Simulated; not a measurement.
**CH3AlFNS: a spread of methods and bases**

How do the results and run time of CH3AlFNS respond when the settings are drawn wide?

The runs use an electronic-structure code, Gaussian basis; the settings change from run to run.

**1. The molecule**

The geometry comes from an earlier relaxation with PBE0-D4 in a triple-zeta def2 set; it is a stationary point, not always the lowest conformer.

SMILES `F[CH]1[NH][Al]1[SH]`, 8 atoms, charge 0, spin multiplicity 1.

Atoms are counted from 1 here; the program's logs count them from 0.

Bond lengths: F1–C2 1.395 Å, C2–N3 1.448 Å, C2–Al4 1.922 Å, C2–H6 1.092 Å, N3–Al4 1.734 Å, N3–H7 1.009 Å, Al4–S5 2.165 Å, S5–H8 1.346 Å. Angles: F1–C2–N3 113.6°, F1–C2–Al4 121.1°, F1–C2–H6 105.8°, N3–C2–Al4 60.0°, N3–C2–H6 116.9°, Al4–C2–H6 130.1°, C2–N3–Al4 73.7°, C2–N3–H7 121.0°, Al4–N3–H7 165.2°, C2–Al4–N3 46.3°, C2–Al4–S5 170.1°, N3–Al4–S5 143.4°, Al4–S5–H8 91.9°.

**2. PBE/pcseg-2**

Set apart from the defaults: D3(BJ) with three-body dispersion, the search for lower states set to full.

in.yaml

```yaml
crystal:
  periodic: [false, false, false]
  atoms:
    - {symbol: F, position_ang: [0.023133, 1.401600, 1.720484]}
    - {symbol: C, position_ang: [0.355955, 1.039304, 0.415300]}
    - {symbol: N, position_ang: [1.177344, -0.150596, 0.335449]}
    - {symbol: Al, position_ang: [-0.347244, -0.562243, -0.380139]}
    - {symbol: S, position_ang: [-1.466365, -2.187218, -1.270618]}
    - {symbol: H, position_ang: [0.750270, 1.943163, -0.053044]}
    - {symbol: H, position_ang: [2.130766, -0.146440, 0.665275]}
    - {symbol: H, position_ang: [-2.531758, -1.394770, -1.488606]}
basis:
  gaussian: {orbitals: pcseg-2}
hamiltonian: {xc: {name: PBE}, dispersion: d3bjatm}
scf: {lower_state_search: full}
output: {forces: true}
```

Command:

```sh
$ dft run in.yaml --threads 2 --pin off --events-out ev --progress --plain --max-ram 4352MiB
```

Output:

```text
Functional definition: PBE
  name "PBE"
  cite "Perdew, Burke & Ernzerhof, Phys. Rev. Lett. 77, 3865 (1996) doi:10.1103/PhysRevLett.77.3865"
  parent pbe
  parameter kappa = 0.804
  parameter beta = 0.06672455060314922
  exchange = pbe_x(kappa = kappa, mu = beta*pi^2/3)
  correlation = pbe_c(beta = beta)
1133 factors; their error is unknown
mean field evaluation 1: about -22699.4839 eV, gradient 8.3e1 eV
mean field evaluation 2: about -22573.7844 eV, gradient 1.9e2 eV
mean field evaluation 4: about -22712.8245 eV, gradient 2.5e1 eV
mean field evaluation 8: about -22714.5441 eV, gradient 4.1e-1 eV
mean field evaluation 16: about -22714.4918 eV, gradient 7.4e-4 eV
mean field evaluation 32: about -22635.1737 eV, gradient 1.2e2 eV
mean field -22714.49179721 eV, -834.7421771120 hartree, gradient 4.6e-5 eV, S^2 0.000000; 0 other end points of the search recorded, 0 dependent functions left out
the calculation of the forces begins
reference -22714.49184874 eV, -834.7421790056 hartree; 27, 27 occupied and 173, 173 virtual orbitals, 1133 factors
Total energy: -22714.64582676 eV, -834.7478375933 hartree
Atom 0 at     0.023133     1.401600     1.720484 Å, force    -0.180455     0.216091     0.639285 eV/Å
Atom 1 at     0.355955     1.039304     0.415300 Å, force     0.042281     0.112198    -0.316719 eV/Å
Atom 2 at     1.177344    -0.150596     0.335449 Å, force     0.130706    -0.247958    -0.026259 eV/Å
Atom 3 at    -0.347244    -0.562243    -0.380139 Å, force    -0.355872    -0.091961    -0.231747 eV/Å
Atom 4 at    -1.466365    -2.187218    -1.270618 Å, force     0.112843    -0.365027    -0.036353 eV/Å
Atom 5 at     0.750270     1.943163    -0.053044 Å, force     0.063405     0.202638    -0.120571 eV/Å
Atom 6 at     2.130766    -0.146440     0.665275 Å, force     0.386098     0.007974     0.131252 eV/Å
Atom 7 at    -2.531758    -1.394770    -1.488606 Å, force    -0.199007     0.166043    -0.038888 eV/Å
Dipole moment:    -0.047296    -0.115934    -0.383644 e Å
```

It took 3.1 s on 2 threads of AMD EPYC 7B13, shared host.

Largest force 0.699 eV/Å, dipole 1.94 D.

**3. HSE06/STO-3G**

Options: D4 dispersion, relativity set to none.

Edit in.yaml of step 2 so:

```diff
@@ -12,5 +12,3 @@
 basis:
-  gaussian: {orbitals: pcseg-2}
-hamiltonian: {xc: {name: PBE}, dispersion: d3bjatm}
-scf: {lower_state_search: full}
-output: {forces: true}
+  gaussian: {orbitals: STO-3G}
+hamiltonian: {xc: {name: HSE06}, dispersion: d4, pseudopotentials: {relativity: none}}
```

The command is unchanged.

Output:

```text
Functional definition: HSE06
  name "HSE06"
  cite "Heyd, Scuseria & Ernzerhof, J. Chem. Phys. 118, 8207 (2003) doi:10.1063/1.1564060"
  cite "Krukau, Vydrov, Izmaylov & Scuseria, J. Chem. Phys. 125, 224106 (2006) doi:10.1063/1.2404663"
  cite "Heyd & Scuseria, J. Chem. Phys. 120, 7274 (2004) doi:10.1063/1.1668634"
  cite "Ernzerhof & Perdew, J. Chem. Phys. 109, 3313 (1998) doi:10.1063/1.476928"
  cite "Perdew, Burke & Ernzerhof, Phys. Rev. Lett. 77, 3865 (1996) doi:10.1103/PhysRevLett.77.3865"
  parent pbe
  parameter a = 0.25
  parameter omega = 0.11/bohr
  # The whole range is PBE's own exchange, as in plane waves. The composition of these papers is wPBEh.
  exchange = pbe_x - a*pbe_x_sr(omega) + a*exact_x_sr(omega)
  correlation = pbe_c
448 factors; integrals over basis functions are off by at most 4.3e-5 eV
71 factors; integrals over basis functions are off by at most 1.9e-7 eV
mean field evaluation 1: about -22437.5764 eV, gradient 3.0e1 eV
mean field evaluation 2: about -22423.9509 eV, gradient 7.6e1 eV
mean field evaluation 4: about -22440.9547 eV, gradient 3.4e0 eV
mean field evaluation 8: about -22440.9903 eV, gradient 3.7e-2 eV
mean field -22440.99032408 eV, -824.6911833605 hartree, gradient 7.0e-5 eV, S^2 0.000000; 0 other end points of the search recorded, 0 dependent functions left out
reference -22440.99034458 eV, -824.6911841138 hartree; 27, 27 occupied and 9, 9 virtual orbitals, 448 factors
Total energy: -22441.12049419 eV, -824.6959670237 hartree
```

Wall time 0.55 s (2 threads of AMD EPYC 7B13, shared host).

**4. revPBE/6-31G***

This run has multiplicity 3, density fitting with def2-universal-jkfit, the search for lower states set to off.

Edit in.yaml of step 3 so:

```diff
@@ -12,3 +12,5 @@
 basis:
-  gaussian: {orbitals: STO-3G}
-hamiltonian: {xc: {name: HSE06}, dispersion: d4, pseudopotentials: {relativity: none}}
+  gaussian: {orbitals: "6-31G*", fitting: {mean_field: def2-universal-jkfit}}
+magnetization: {spin_polarized: true, initial_magnetization: 2}
+hamiltonian: {xc: {name: revPBE}}
+scf: {lower_state_search: off}
```

Same command.

Output:

```text
Functional definition: revPBE
  name "revPBE"
  cite "Zhang & Yang, Phys. Rev. Lett. 80, 890 (1998) doi:10.1103/PhysRevLett.80.890"
  cite "Perdew, Burke & Ernzerhof, Phys. Rev. Lett. 77, 3865 (1996) doi:10.1103/PhysRevLett.77.3865"
  parameter kappa = 1.245
  parameter beta = 0.06672455060314922
  exchange = pbe_x(kappa = kappa, mu = beta*pi^2/3)
  correlation = pbe_c(beta = beta)
these checks for a lower state are left out or cut short: stability, starts, cluster_reference, orbital_swaps, neighbouring_geometries, increment
539 factors; integrals over basis functions are off by at most 8.0e-2 eV
mean field evaluation 1: about -22701.4371 eV, gradient 4.9e1 eV
mean field evaluation 2: about -22524.4539 eV, gradient 1.4e2 eV
mean field evaluation 4: about -22701.0358 eV, gradient 3.8e1 eV
mean field evaluation 8: about -22715.1982 eV, gradient 6.4e0 eV
mean field evaluation 16: about -22715.4888 eV, gradient 3.9e-3 eV
mean field -22715.48884540 eV, -834.7788179572 hartree, gradient 9.1e-6 eV, S^2 2.006194; 0 other end points of the search recorded, 0 dependent functions left out
reference -22715.48889830 eV, -834.7788199010 hartree; 28, 26 occupied and 61, 63 virtual orbitals, 539 factors
Total energy: -22715.48889830 eV, -834.7788199010 hartree
Checks for a lower state left out: stability, starts, cluster_reference, orbital_swaps, neighbouring_geometries, increment
```

It took 0.95 s on 2 threads of AMD EPYC 7B13, shared host.

⟨S²⟩ 2.006.

**5. PBE/6-31++G****

This run has a point charge of -1.00 e beside it, D4 dispersion, the search for lower states set to light.

Edit in.yaml of step 4 so:

```diff
@@ -12,5 +12,4 @@
 basis:
-  gaussian: {orbitals: "6-31G*", fitting: {mean_field: def2-universal-jkfit}}
-magnetization: {spin_polarized: true, initial_magnetization: 2}
-hamiltonian: {xc: {name: revPBE}}
-scf: {lower_state_search: off}
+  gaussian: {orbitals: "6-31++G**", point_charges: [{charge: -1.00, position_ang: [6.283, 0.915, -0.518]}]}
+hamiltonian: {xc: {name: PBE}, dispersion: d4}
+scf: {lower_state_search: light}
```

The command is unchanged.

Output:

```text
Functional definition: PBE
  name "PBE"
  cite "Perdew, Burke & Ernzerhof, Phys. Rev. Lett. 77, 3865 (1996) doi:10.1103/PhysRevLett.77.3865"
  parent pbe
  parameter kappa = 0.804
  parameter beta = 0.06672455060314922
  exchange = pbe_x(kappa = kappa, mu = beta*pi^2/3)
  correlation = pbe_c(beta = beta)
1198 factors; their error is unknown
mean field evaluation 1: about -22695.3986 eV, gradient 8.0e1 eV
mean field evaluation 2: about -22548.4307 eV, gradient 1.9e2 eV
mean field evaluation 4: about -22708.5947 eV, gradient 2.6e1 eV
mean field evaluation 8: about -22710.8334 eV, gradient 5.2e-1 eV
mean field evaluation 16: about -22710.7562 eV, gradient 5.3e-4 eV
mean field -22710.75615922 eV, -834.6048949479 hartree, gradient 2.6e-5 eV, S^2 0.000000; 0 other end points of the search recorded, 0 dependent functions left out
reference -22710.75624246 eV, -834.6048980070 hartree; 27, 27 occupied and 94, 94 virtual orbitals, 1198 factors
Total energy: -22710.91964326 eV, -834.6109028757 hartree
```

It took 1.6 s on 2 threads of AMD EPYC 7B13, shared host.

**6. PBE0/x2c-TZVPPall**

Set apart from the defaults: D3(BJ) with three-body dispersion, high accuracy.

Edit in.yaml of step 5 so:

```diff
@@ -12,4 +12,5 @@
 basis:
-  gaussian: {orbitals: "6-31++G**", point_charges: [{charge: -1.00, position_ang: [6.283, 0.915, -0.518]}]}
-hamiltonian: {xc: {name: PBE}, dispersion: d4}
-scf: {lower_state_search: light}
+  gaussian: {orbitals: x2c-TZVPPall}
+hamiltonian: {xc: {name: PBE0}, dispersion: d3bjatm}
+accuracy: high
+output: {forces: true}
```

Launched as before.

Output:

```text
Functional definition: PBE0
  name "PBE0"
  cite "Adamo & Barone, J. Chem. Phys. 110, 6158 (1999) doi:10.1063/1.478522"
  cite "Perdew, Burke & Ernzerhof, Phys. Rev. Lett. 77, 3865 (1996) doi:10.1103/PhysRevLett.77.3865"
  parent pbe
  parameter a = 0.25
  parameter kappa = 0.804
  parameter beta = 0.06672455060314922
  exchange = (1 - a)*pbe_x(kappa = kappa, mu = beta*pi^2/3) + a*exact_x
  correlation = pbe_c(beta = beta)
3731 factors; integrals over basis functions are off by at most 7.2e-8 eV
mean field evaluation 1: about -22751.7509 eV, gradient 6.5e1 eV
mean field evaluation 2: about -22714.2071 eV, gradient 1.3e2 eV
mean field evaluation 4: about -22760.5380 eV, gradient 8.5e0 eV
mean field evaluation 8: about -22760.8398 eV, gradient 1.4e0 eV
mean field evaluation 16: about -22760.8435 eV, gradient 7.6e-4 eV
mean field -22760.84345524 eV, -836.4455691263 hartree, gradient 3.7e-8 eV, S^2 0.000000; 0 other end points of the search recorded, 0 dependent functions left out
the calculation of the forces begins
reference -22760.84345815 eV, -836.4455692331 hartree; 27, 27 occupied and 192, 192 virtual orbitals, 3731 factors
Total energy: -22760.98211721 eV, -836.4506648597 hartree
Relativity: scalar
Atom 0 at     0.023133     1.401600     1.720484 Å, force     0.000438    -0.000497    -0.005238 eV/Å
Atom 1 at     0.355955     1.039304     0.415300 Å, force     0.010266     0.016457    -0.013870 eV/Å
Atom 2 at     1.177344    -0.150596     0.335449 Å, force     0.013777    -0.012261     0.003163 eV/Å
Atom 3 at    -0.347244    -0.562243    -0.380139 Å, force     0.008688     0.022516     0.007675 eV/Å
Atom 4 at    -1.466365    -2.187218    -1.270618 Å, force    -0.004996     0.007476     0.000285 eV/Å
Atom 5 at     0.750270     1.943163    -0.053044 Å, force    -0.016602    -0.031324     0.013334 eV/Å
Atom 6 at     2.130766    -0.146440     0.665275 Å, force    -0.026973     0.002217    -0.009960 eV/Å
Atom 7 at    -2.531758    -1.394770    -1.488606 Å, force     0.015403    -0.004584     0.004611 eV/Å
Dipole moment:    -0.073725    -0.169498    -0.425570 e Å
```

Run time: 20 s. Hardware: 2 threads of AMD EPYC 7B13, shared host; peak memory 1.3 GiB.

Largest force 0.038 eV/Å, dipole 2.23 D.

**7. revPBE0/def2-TZVP**

Set apart from the defaults: D4 dispersion.

Edit in.yaml of step 6 so:

```diff
@@ -12,5 +12,4 @@
 basis:
-  gaussian: {orbitals: x2c-TZVPPall}
-hamiltonian: {xc: {name: PBE0}, dispersion: d3bjatm}
-accuracy: high
+  gaussian: {orbitals: def2-TZVP}
+hamiltonian: {xc: {name: revPBE0}, dispersion: d4}
 output: {forces: true}
```

Same command.

Output:

```text
Functional definition: revPBE0
  name "revPBE0"
  cite "Zhang & Yang, Phys. Rev. Lett. 80, 890 (1998) doi:10.1103/PhysRevLett.80.890"
  cite "Adamo & Barone, J. Chem. Phys. 110, 6158 (1999) doi:10.1063/1.478522"
  cite "Perdew, Burke & Ernzerhof, Phys. Rev. Lett. 77, 3865 (1996) doi:10.1103/PhysRevLett.77.3865"
  parameter a = 0.25
  parameter kappa = 1.245
  parameter beta = 0.06672455060314922
  exchange = (1 - a)*pbe_x(kappa = kappa, mu = beta*pi^2/3) + a*exact_x
  correlation = pbe_c(beta = beta)
1173 factors; their error is unknown
mean field evaluation 1: about -22713.5930 eV, gradient 6.4e1 eV
mean field evaluation 2: about -22678.6808 eV, gradient 1.3e2 eV
mean field evaluation 4: about -22722.1113 eV, gradient 8.2e0 eV
mean field evaluation 8: about -22722.2283 eV, gradient 1.8e-1 eV
mean field evaluation 16: about -22722.2740 eV, gradient 4.2e-4 eV
mean field -22722.27397414 eV, -835.0281668391 hartree, gradient 3.8e-5 eV, S^2 0.000000; 0 other end points of the search recorded, 0 dependent functions left out
the calculation of the forces begins
reference -22722.27401101 eV, -835.0281681942 hartree; 27, 27 occupied and 158, 158 virtual orbitals, 1173 factors
Total energy: -22722.65966403 eV, -835.0423406812 hartree
Atom 0 at     0.023133     1.401600     1.720484 Å, force    -0.043251     0.052712     0.159240 eV/Å
Atom 1 at     0.355955     1.039304     0.415300 Å, force    -0.028774     0.085694    -0.101907 eV/Å
Atom 2 at     1.177344    -0.150596     0.335449 Å, force     0.144060    -0.101787     0.009385 eV/Å
Atom 3 at    -0.347244    -0.562243    -0.380139 Å, force    -0.043870    -0.005481    -0.026217 eV/Å
Atom 4 at    -1.466365    -2.187218    -1.270618 Å, force    -0.030783    -0.052745    -0.025573 eV/Å
Atom 5 at     0.750270     1.943163    -0.053044 Å, force     0.010499     0.017730    -0.014682 eV/Å
Atom 6 at     2.130766    -0.146440     0.665275 Å, force     0.000074     0.003569     0.003092 eV/Å
Atom 7 at    -2.531758    -1.394770    -1.488606 Å, force    -0.007956     0.000307    -0.003338 eV/Å
Dipole moment:    -0.071308    -0.159802    -0.420109 e Å
```

It took 3.7 s on 2 threads of AMD EPYC 7B13, shared host.

Largest force 0.177 eV/Å, dipole 2.19 D.

(Part 1 of 2 ends here.)
